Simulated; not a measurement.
**H6O7SiTi: a spread of methods and bases**

How do the results and run time of H6O7SiTi respond when the settings are drawn wide?

Program: an electronic-structure code, Gaussian basis. Level of theory: the settings change from run to run. These are calculated values, not measurements.

## 1. The relaxed structure

The geometry comes from an earlier relaxation with PBE0-D4 in a triple-zeta def2 set; it is a stationary point, not always the lowest conformer.

SMILES `O[Si](O)(O)[O][Ti]([OH])([OH])[OH]`, 15 atoms, charge 0, spin multiplicity 1.

Atoms are counted from 1 here; the program's logs count them from 0.

Bond lengths: O1–Si2 1.630 Å, O1–H10 0.958 Å, Si2–O3 1.635 Å, Si2–O4 1.624 Å, Si2–O5 1.636 Å, O3–H11 0.958 Å, O4–H12 0.967 Å, O5–Ti6 1.793 Å, Ti6–O7 1.790 Å, Ti6–O8 1.825 Å, Ti6–O9 1.792 Å, O7–H13 0.957 Å, O8–H14 0.959 Å, O9–H15 0.958 Å. Angles: Si2–O1–H10 116.1°, O1–Si2–O3 111.0°, O1–Si2–O4 105.8°, O1–Si2–O5 111.3°, O3–Si2–O4 113.3°, O3–Si2–O5 105.2°, O4–Si2–O5 110.2°, Si2–O3–H11 116.3°, Si2–O4–H12 114.7°, Si2–O5–Ti6 136.8°, O5–Ti6–O7 110.2°, O5–Ti6–O8 103.1°, O5–Ti6–O9 112.4°, O7–Ti6–O8 110.9°, O7–Ti6–O9 109.9°, O8–Ti6–O9 110.2°, Ti6–O7–H13 134.2°, Ti6–O8–H14 127.3° and more.

Geometry (Å):

```tsv
atom	x (Å)	y (Å)	z (Å)
O1	2.7905	0.0634	-0.8542
Si2	1.3180	-0.6300	-0.7618
O3	0.9480	-1.4103	-2.1507
O4	1.3721	-1.6101	0.5324
O5	0.1419	0.4922	-0.5735
Ti6	-1.2085	0.7898	0.5675
O7	-0.8730	2.2415	1.5592
O8	-1.2174	-0.7150	1.6004
O9	-2.7816	0.9754	-0.2702
H10	3.0266	0.4381	-1.7034
H11	1.3706	-2.2593	-2.2868
H12	0.5695	-1.6136	1.0709
H13	-0.0847	2.7484	1.7550
H14	-1.9751	-1.2515	1.8393
H15	-3.4189	1.6902	-0.2947
```

## 2. PBEsol/STO-3G

Options: atoms shaken by 0.08 Å, a grid of angular degree 23, high accuracy.

in.yaml reads:

```yaml
crystal:
  periodic: [false, false, false]
  atoms:
    - {symbol: O, position_ang: [2.810283, 0.187248, -0.798609]}
    - {symbol: Si, position_ang: [1.327807, -0.654925, -0.671628]}
    - {symbol: O, position_ang: [0.992656, -1.361337, -2.139665]}
    - {symbol: O, position_ang: [1.308329, -1.578853, 0.505864]}
    - {symbol: O, position_ang: [0.049496, 0.446847, -0.595139]}
    - {symbol: Ti, position_ang: [-1.234965, 0.635562, 0.484910]}
    - {symbol: O, position_ang: [-0.859770, 2.318620, 1.484844]}
    - {symbol: O, position_ang: [-1.179376, -0.664426, 1.588406]}
    - {symbol: O, position_ang: [-2.824244, 0.742594, -0.313557]}
    - {symbol: H, position_ang: [3.017996, 0.360697, -1.608567]}
    - {symbol: H, position_ang: [1.358925, -2.229580, -2.218028]}
    - {symbol: H, position_ang: [0.655174, -1.497403, 0.946801]}
    - {symbol: H, position_ang: [0.068241, 2.868918, 1.799686]}
    - {symbol: H, position_ang: [-1.862678, -1.243716, 1.950477]}
    - {symbol: H, position_ang: [-3.404413, 1.582145, -0.312921]}
basis:
  gaussian: {orbitals: STO-3G, final_grid: {core_spheres: 8, valence_spheres: 7, degree: 23}}
hamiltonian: {xc: {name: PBEsol}}
accuracy: high
output: {forces: true}
```

Launch:

```bash
dft run in.yaml --threads 4 --pin off --events-out ev --progress --plain --max-ram 41984MiB --backend cpu
```

Log, shortened:

```text
Functional definition: PBEsol
  name "PBEsol"
  cite "Perdew et al., Phys. Rev. Lett. 100, 136406 (2008) doi:10.1103/PhysRevLett.100.136406"
  cite "Perdew, Burke & Ernzerhof, Phys. Rev. Lett. 77, 3865 (1996) doi:10.1103/PhysRevLett.77.3865"
  parent pbesol
[...]
1670 factors; integrals over basis functions are off by at most 4.3e-8 eV
[...]
mean field -44782.68552987 eV, -1645.7333384283 hartree, gradient 7.4e-8 eV, S^2 0.000000; 0 other end points of the search recorded, 0 dependent functions left out
[...]
reference -44782.68553324 eV, -1645.7333385522 hartree; 49, 49 occupied and 19, 19 virtual orbitals, 1670 factors
Total energy: -44782.68553324 eV, -1645.7333385522 hartree
Atom 0 at     2.810283     0.187248    -0.798609 Å, force    -3.950006    -3.314421    13.944169 eV/Å
Atom 1 at     1.327807    -0.654925    -0.671628 Å, force     1.937020     5.298226    -7.100178 eV/Å
Atom 2 at     0.992656    -1.361337    -2.139665 Å, force    -2.051622     3.840519    -0.672257 eV/Å
Atom 3 at     1.308329    -1.578853     0.505864 Å, force    18.156996    -6.327215    -6.624813 eV/Å
Atom 4 at     0.049496     0.446847    -0.595139 Å, force     2.139442    -0.490401    -1.956917 eV/Å
Atom 5 at    -1.234965     0.635562     0.484910 Å, force    -0.747299     8.052751     2.970625 eV/Å
Atom 6 at    -0.859770     2.318620     1.484844 Å, force     0.898605    -1.977233    -1.054602 eV/Å
Atom 7 at    -1.179376    -0.664426     1.588406 Å, force     1.909980    -1.130644     0.722082 eV/Å
Atom 8 at    -2.824244     0.742594    -0.313557 Å, force    -0.052518     0.332155    -0.000171 eV/Å
Atom 9 at     3.017996     0.360697    -1.608567 Å, force     2.879054     2.600011   -13.232786 eV/Å
Atom 10 at     1.358925    -2.229580    -2.218028 Å, force     1.910985    -4.190708    -0.085297 eV/Å
Atom 11 at     0.655174    -1.497403     0.946801 Å, force   -18.758792     1.763404    13.483297 eV/Å
Atom 12 at     0.068241     2.868918     1.799686 Å, force    -2.690001    -2.459741    -1.484607 eV/Å
Atom 13 at    -1.862678    -1.243716     1.950477 Å, force    -1.644030    -1.719539     1.167647 eV/Å
Atom 14 at    -3.404413     1.582145    -0.312921 Å, force     0.062188    -0.277164    -0.076191 eV/Å
Dipole moment:    -0.135849    -0.332164     0.030081 e Å
```

Wall time 2.6 s (4 threads of AMD EPYC 7R13, shared host).

Largest force 23.169 eV/Å, dipole 1.73 D.

## 3. CCSD/x2c-TZVPPall

This run has the search for lower states set to light.

in.yaml reads:

```yaml
crystal:
  periodic: [false, false, false]
  atoms:
    - {symbol: O, position_ang: [2.790510, 0.063373, -0.854158]}
    - {symbol: Si, position_ang: [1.317968, -0.629983, -0.761797]}
    - {symbol: O, position_ang: [0.948038, -1.410344, -2.150684]}
    - {symbol: O, position_ang: [1.372142, -1.610080, 0.532356]}
    - {symbol: O, position_ang: [0.141935, 0.492173, -0.573491]}
    - {symbol: Ti, position_ang: [-1.208527, 0.789796, 0.567529]}
    - {symbol: O, position_ang: [-0.872986, 2.241509, 1.559202]}
    - {symbol: O, position_ang: [-1.217363, -0.715003, 1.600362]}
    - {symbol: O, position_ang: [-2.781614, 0.975395, -0.270156]}
    - {symbol: H, position_ang: [3.026589, 0.438117, -1.703425]}
    - {symbol: H, position_ang: [1.370555, -2.259325, -2.286827]}
    - {symbol: H, position_ang: [0.569483, -1.613561, 1.070930]}
    - {symbol: H, position_ang: [-0.084662, 2.748409, 1.754977]}
    - {symbol: H, position_ang: [-1.975089, -1.251453, 1.839293]}
    - {symbol: H, position_ang: [-3.418878, 1.690176, -0.294709]}
basis:
  gaussian: {orbitals: x2c-TZVPPall}
hamiltonian: {xc: {name: HF}}
correlation: {method: ccsd}
scf: {lower_state_search: light}
```

Launch:

```bash
dft run in.yaml --threads 4 --pin off --events-out ev --progress --plain --max-ram 41984MiB --backend cuda --devices 0, --max-vram 37GiB
```

Log, shortened:

```text
Functional definition: HF
  name "HF"
  cite "Fock, Z. Phys. 61, 126 (1930) doi:10.1007/BF01340294"
  parent pbe
[...]
2611 factors; integrals over basis functions are off by at most 1.2e-3 eV
[...]
mean field -45467.58485129 eV, -1670.9029242489 hartree, gradient 2.4e-6 eV, S^2 0.000000; 0 other end points of the search recorded, 0 dependent functions left out
17 core orbitals not correlated: weight in the atoms' cores, before any rotation towards them, 1.000 or more for the frozen orbitals, at most 0.000 for the correlated occupied ones
reference -45467.58485129 eV, -1670.9029242489 hartree; 32, 32 occupied and 358, 358 virtual orbitals, 2611 factors
second order -60.50967437 eV of doubles, -0.00000000 eV of singles
cycle   1  -58.50984112 eV  change     2.0e0 eV  update   2.6e-1
[...]
cycle  13  -60.57201836 eV  change   -6.3e-5 eV  update   1.2e-5
Total energy: -45528.15686965 eV, -1673.1289048665 hartree
Relativity: scalar
```

It took 16 s on 1 × H100 (card shared with other runs) with 4 threads of AMD EPYC 7R13, shared host; peak host memory 0.91 GiB.

T1 0.020.

## 4. wB97/pcseg-2

This run has charge +1, multiplicity 2, restricted open-shell orbitals.

Changes to in.yaml since step 3:

```diff
@@ -19,5 +19,6 @@
 basis:
-  gaussian: {orbitals: x2c-TZVPPall}
-hamiltonian: {xc: {name: HF}}
-correlation: {method: ccsd}
-scf: {lower_state_search: light}
+  gaussian: {orbitals: pcseg-2}
+total_charge: 1
+magnetization: {spin_polarized: false, initial_magnetization: 1}
+hamiltonian: {xc: {name: wB97}}
+output: {forces: true}
```

Same command.

Log, shortened:

```text
Functional definition: wB97
  name "wB97"
  cite "Chai & Head-Gordon, J. Chem. Phys. 128, 084106 (2008) doi:10.1063/1.2834918"
  cite "Becke, J. Chem. Phys. 107, 8554 (1997) doi:10.1063/1.475007"
[...]
  # The coefficients of nought are those of the uniform gas.
[...]
      + integral(e_c_pw_opposite_spin*poly(b97_u_opposite, 1, cos1, cos2, cos3, cos4))
2085 factors; their error is unknown
585 factors; integrals over basis functions are off by at most 2.0e-5 eV
[...]
mean field -45425.52002051 eV, -1669.3570702304 hartree, gradient 6.6e-6 eV, S^2 0.750000; 8 other end points of the search recorded, 0 dependent functions left out
[...]
reference -45425.52000847 eV, -1669.3570697879 hartree; 49, 48 occupied and 335, 336 virtual orbitals, 2085 factors
Total energy: -45425.52000847 eV, -1669.3570697879 hartree
[...]
Atom 5 at    -1.208527     0.789796     0.567529 Å, force    -3.370152     1.305719     2.040323 eV/Å
Atom 6 at    -0.872986     2.241509     1.559202 Å, force     0.233669    -0.686367    -0.771214 eV/Å
Atom 7 at    -1.217363    -0.715003     1.600362 Å, force     0.328422     0.121300    -0.531852 eV/Å
Atom 8 at    -2.781614     0.975395    -0.270156 Å, force     1.014164    -0.168009     0.398632 eV/Å
Atom 9 at     3.026589     0.438117    -1.703425 Å, force     0.296734     0.567785    -0.231279 eV/Å
Atom 10 at     1.370555    -2.259325    -2.286827 Å, force    -0.012247    -0.561899    -0.223091 eV/Å
Atom 11 at     0.569483    -1.613561     1.070930 Å, force    -0.206607    -0.310204     0.289364 eV/Å
Atom 12 at    -0.084662     2.748409     1.754977 Å, force    -0.019680     0.228465     0.302078 eV/Å
Atom 13 at    -1.975089    -1.251453     1.839293 Å, force    -0.074911    -0.122543     0.132097 eV/Å
Atom 14 at    -3.418878     1.690176    -0.294709 Å, force    -0.170830     0.058900    -0.054895 eV/Å
Dipole moment:     0.385684    -0.111553    -0.532068 e Å
```

It took 39 s on 1 × H100 (card shared with other runs) with 4 threads of AMD EPYC 7R13, shared host; peak host memory 1.3 GiB.

Largest force 4.150 eV/Å.

## 5. PBE/x2c-TZVPPall

This run has charge -1, multiplicity 2, coordinates scaled by 0.96, D3(BJ) dispersion.

in.yaml reads:

```yaml
crystal:
  periodic: [false, false, false]
  atoms:
    - {symbol: O, position_ang: [2.678890, 0.060838, -0.819992]}
    - {symbol: Si, position_ang: [1.265249, -0.604783, -0.731325]}
    - {symbol: O, position_ang: [0.910117, -1.353930, -2.064657]}
    - {symbol: O, position_ang: [1.317256, -1.545677, 0.511062]}
    - {symbol: O, position_ang: [0.136258, 0.472486, -0.550551]}
    - {symbol: Ti, position_ang: [-1.160186, 0.758204, 0.544828]}
    - {symbol: O, position_ang: [-0.838067, 2.151848, 1.496834]}
    - {symbol: O, position_ang: [-1.168669, -0.686403, 1.536348]}
    - {symbol: O, position_ang: [-2.670349, 0.936379, -0.259350]}
    - {symbol: H, position_ang: [2.905526, 0.420592, -1.635288]}
    - {symbol: H, position_ang: [1.315732, -2.168952, -2.195354]}
    - {symbol: H, position_ang: [0.546703, -1.549018, 1.028093]}
    - {symbol: H, position_ang: [-0.081276, 2.638473, 1.684777]}
    - {symbol: H, position_ang: [-1.896085, -1.201395, 1.765722]}
    - {symbol: H, position_ang: [-3.282123, 1.622569, -0.282921]}
basis:
  gaussian: {orbitals: x2c-TZVPPall}
total_charge: -1
magnetization: {spin_polarized: true, initial_magnetization: 1}
hamiltonian: {xc: {name: PBE}, dispersion: d3bj}
output: {forces: true}
```

Same command.

Log, shortened:

```text
Functional definition: PBE
  name "PBE"
  cite "Perdew, Burke & Ernzerhof, Phys. Rev. Lett. 77, 3865 (1996) doi:10.1103/PhysRevLett.77.3865"
  parent pbe
[...]
2146 factors; their error is unknown
[...]
mean field -45558.03350197 eV, -1674.2268508531 hartree, gradient 4.9e-6 eV, S^2 0.750302; 8 other end points of the search recorded, 0 dependent functions left out
[...]
reference -45558.03357499 eV, -1674.2268535365 hartree; 50, 49 occupied and 357, 358 virtual orbitals, 2146 factors
Total energy: -45558.41931493 eV, -1674.2410292181 hartree
Relativity: scalar
Atom 0 at     2.678890     0.060838    -0.819992 Å, force     2.669979     0.287715     2.081758 eV/Å
Atom 1 at     1.265249    -0.604783    -0.731325 Å, force    -0.702863     0.653941     0.355047 eV/Å
Atom 2 at     0.910117    -1.353930    -2.064657 Å, force    -1.811552     0.583901    -2.650581 eV/Å
[...]
Atom 5 at    -1.160186     0.758204     0.544828 Å, force    -0.614257     0.131632     0.246835 eV/Å
Atom 6 at    -0.838067     2.151848     1.496834 Å, force    -1.793333     1.097362     1.228100 eV/Å
Atom 7 at    -1.168669    -0.686403     1.536348 Å, force     2.398925    -0.792362     1.023641 eV/Å
Atom 8 at    -2.670349     0.936379    -0.259350 Å, force    -1.011627    -1.924119    -1.594656 eV/Å
Atom 9 at     2.905526     0.420592    -1.635288 Å, force     0.798834     1.212528    -2.468212 eV/Å
Atom 10 at     1.315732    -2.168952    -2.195354 Å, force     1.145277    -2.489237    -0.512027 eV/Å
Atom 11 at     0.546703    -1.549018     1.028093 Å, force    -2.308964    -0.031653     1.640905 eV/Å
Atom 12 at    -0.081276     2.638473     1.684777 Å, force     2.615270     1.742538     0.628144 eV/Å
Atom 13 at    -1.896085    -1.201395     1.765722 Å, force    -2.560635    -1.812614     0.770329 eV/Å
Atom 14 at    -3.282123     1.622569    -0.282921 Å, force    -2.022467     2.188482    -0.000886 eV/Å
Dipole moment:     0.623248    -0.391959    -0.483764 e Å
```

Wall time 18 s (1 × H100 (card shared with other runs) with 4 threads of AMD EPYC 7R13, shared host); peak host memory 1.1 GiB.

Largest force 3.579 eV/Å, ⟨S²⟩ 0.750.

(Continued in part 2 of 2.)
